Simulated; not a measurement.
# B2FH4N: reading failed and doubtful runs

3 inputs were typed for B2FH4N. Each is run as it stands; the log then has to tell whether the result can be used.

Program: an electronic-structure code, Gaussian basis. Level of theory: the settings change from run to run. These are calculated values, not measurements.

**1. The molecule**

The geometry comes from an earlier relaxation with PBE0-D4 in a triple-zeta def2 set; it is a stationary point, not always the lowest conformer.

SMILES `NBBF`, 8 atoms, charge 0, spin multiplicity 1.

Atoms are counted from 1 here; the program's logs count them from 0.

Bond lengths: N1–B2 1.388 Å, N1–H5 1.007 Å, N1–H6 1.008 Å, B2–B3 1.713 Å, B2–H7 1.200 Å, B3–F4 1.327 Å, B3–H8 1.212 Å. Angles: B2–N1–H5 124.0°, B2–N1–H6 122.8°, H5–N1–H6 113.3°, N1–B2–B3 117.2°, N1–B2–H7 117.4°, B3–B2–H7 125.4°, B2–B3–F4 121.6°, B2–B3–H8 123.9°, F4–B3–H8 114.5°.

**2. Input 1**

in.yaml reads:

```yaml
crystal:
  periodic: [false, false, false]
  atoms:
    - {symbol: N, position_ang: [-0.666678, 1.264648, 0.089330]}
    - {symbol: B, position_ang: [0.284168, 0.227181, -0.589498]}
    - {symbol: B, position_ang: [0.258022, -1.284900, 0.219808]}
    - {symbol: F, position_ang: [1.054940, -2.304315, -0.226177]}
    - {symbol: H, position_ang: [-0.753018, 2.041050, -0.460828]}
    - {symbol: H, position_ang: [-0.981985, 1.070812, 0.885662]}
    - {symbol: H, position_ang: [0.595204, 0.330755, -1.540647]}
    - {symbol: H, position_ang: [-0.090747, -1.648512, 1.273350]}
basis:
  gaussian: {orbitals: def2-TZVPD}
hamiltonian: {xc: {name: BHLYP}}
scf: {lower_state_search: full}
relax: {f_tol: 0.001, max_steps: 1}
output: {forces: true}
```

Run with:

```sh
> dft run in.yaml --threads 2 --pin off --events-out ev --progress --plain --max-ram 4352MiB
```

What it wrote:

```text
Functional definition: BHLYP
  name "BHLYP"
  cite "Becke, J. Chem. Phys. 98, 1372 (1993) doi:10.1063/1.464304"
  cite "Becke, Phys. Rev. A 38, 3098 (1988) doi:10.1103/PhysRevA.38.3098"
  cite "Lee, Yang & Parr, Phys. Rev. B 37, 785 (1988) doi:10.1103/PhysRevB.37.785"
  parameter a = 0.5
  exchange = (1 - a)*b88_x + a*exact_x
  correlation = lyp_c
1030 factors; their error is unknown
mean field evaluation 1: about -5619.1925 eV, gradient 5.4e1 eV
mean field evaluation 2: about -5617.0707 eV, gradient 6.1e1 eV
mean field evaluation 4: about -5624.2433 eV, gradient 1.8e0 eV
mean field evaluation 8: about -5624.2504 eV, gradient 1.6e-2 eV
mean field evaluation 16: about -5624.2762 eV, gradient 3.5e-5 eV
mean field -5624.27624642 eV, -206.6883397846 hartree, gradient 3.5e-5 eV, S^2 0.000000; 0 other end points of the search recorded, 0 dependent functions left out
the calculation of the forces begins
reference -5624.27643133 eV, -206.6883465800 hartree; 15, 15 occupied and 172, 172 virtual orbitals, 1030 factors
relax step   1: F+E_penalty+E_count = -5624.27624642 eV  Δ(F+E_penalty+E_count) = +0.000e0 eV  max|allowed force component| = 9.754e0 eV/Å  Δτ_max = 0.0000 Å  (33 SCF iters, accepted)
Error: geometry relaxation did not converge after 1 steps: max|allowed force component| = 9.75e0 eV/Å (threshold 1.0e-3). Raise `relax.max_steps` over both its present limit and 1, loosen `relax.f_tol`, or start from a geometry closer to equilibrium. Where this run's directory can be resumed (`checkpoint.write`), a resume goes on for up to `relax.max_steps` more
```

It took 3.8 s on 2 threads of Intel Xeon Platinum 8488C, shared host; peak memory 0.37 GiB.

Diagnosis: It stopped unconverged. The relaxation is allowed too few steps for its threshold. The start was also shaken off the relaxed geometry, so there is far to go. To mend it, raise relax.max_steps.

**3. Input 2**

in.yaml reads:

```yaml
crystal:
  periodic: [false, false, false]
  atoms:
    - {symbol: N, position_ang: [-1.166182, 2.504714, 0.079194]}
    - {symbol: B, position_ang: [0.431798, 0.399633, -1.186980]}
    - {symbol: B, position_ang: [0.880736, -2.675477, 0.665641]}
    - {symbol: F, position_ang: [2.420041, -4.786636, -0.347613]}
    - {symbol: H, position_ang: [-1.563326, 4.394246, -0.813411]}
    - {symbol: H, position_ang: [-2.048560, 2.281764, 2.003682]}
    - {symbol: H, position_ang: [1.385457, 0.881391, -3.485417]}
    - {symbol: H, position_ang: [-0.145448, -3.120019, 2.967266]}
basis:
  gaussian: {orbitals: def2-SVPD}
total_charge: 1
magnetization: {spin_polarized: true, initial_magnetization: 1}
hamiltonian: {xc: {name: RPBE}, dispersion: d3bj}
accuracy: high
```

Launched as before.

What it wrote, cut to the lines that bear on the results:

```text
Functional definition: RPBE
  name "RPBE"
  cite "Hammer, Hansen & Nørskov, Phys. Rev. B 59, 7413 (1999) doi:10.1103/PhysRevB.59.7413"
  cite "Perdew, Burke & Ernzerhof, Phys. Rev. Lett. 77, 3865 (1996) doi:10.1103/PhysRevLett.77.3865"
[...]
2468 factors; integrals over basis functions are off by at most 1.8e-8 eV
[...]
mean field -5587.01714424 eV, -205.3190930345 hartree, gradient 3.0e-8 eV, S^2 3.254883; 12 other end points of the search recorded, 0 dependent functions left out
reference -5587.01715059 eV, -205.3190932680 hartree; 15, 14 occupied and 100, 101 virtual orbitals, 2468 factors
Total energy: -5587.34677960 eV, -205.3312069105 hartree
```

Run time: 34 s. Hardware: 2 threads of Intel Xeon Platinum 8488C, shared host; peak memory 0.44 GiB.

**Diagnosis.** The run converged, but a converged run isn't a right one. The geometry is stretched to more than twice its size. The shortest distance is 2.13 Å (N1–H5), against 1.01 Å in the relaxed molecule. It also asks for charge 1 and multiplicity 2, another species or state than the molecule above. Its coordinates are also moved off the relaxed structure. Its energy is no property of the relaxed molecule. Cure: use the relaxed coordinates, and set charge and spin to those of the species named.

**4. Input 3**

in.yaml reads:

```yaml
crystal:
  periodic: [false, false, false]
  atoms:
    - {symbol: N, position_ang: [-0.579778, 1.245241, 0.039372]}
    - {symbol: B, position_ang: [0.214672, 0.198681, -0.590118]}
    - {symbol: B, position_ang: [0.437866, -1.330138, 0.330929]}
    - {symbol: F, position_ang: [1.203146, -2.379720, -0.172819]}
    - {symbol: H, position_ang: [-0.777222, 2.184639, -0.404395]}
    - {symbol: H, position_ang: [-1.018460, 1.134400, 0.996149]}
    - {symbol: H, position_ang: [0.688793, 0.438192, -1.732807]}
    - {symbol: H, position_ang: [-0.072311, -1.551146, 1.475204]}
basis:
  gaussian: {orbitals: def2-mTZVPP, final_grid: {core_spheres: 5, valence_spheres: 4, degree: 11}}
magnetization: {spin_polarized: true, initial_magnetization: 1}
hamiltonian: {xc: {name: BHLYP}}
accuracy: high
```

The command is unchanged.

What it wrote:

```text
Error: a molecule whose nuclei and cores have a total charge of 30 cannot have a net charge of 0 together with 1 unpaired electrons
```

Run time: 0.05 s. Hardware: 2 threads of Intel Xeon Platinum 8488C, shared host.

**Diagnosis.** Refused before any calculation. The number of unpaired electrons doesn't fit the electron count. Its coordinates are also moved off the relaxed structure. To mend it, make charge and initial_magnetization agree: an even electron count takes an even number of unpaired electrons.

**5. How the tries ended**

```
input              level          ended                                                            cause    time
    1   BHLYP/def2-TZVPD  not converged        the relaxation is allowed too few steps for its threshold   3.8 s
    2     RPBE/def2-SVPD      converged            the geometry is stretched to more than twice its size    34 s
    3  BHLYP/def2-mTZVPP        refused  the number of unpaired electrons doesn't fit the electron count  0.05 s
```

In words: 1 not converged, 1 converged, 1 refused. A refusal costs next to no computing time. The dangerous case is the input that converges on a wrong geometry, charge, spin, basis or grid: often only a look at the input shows it.
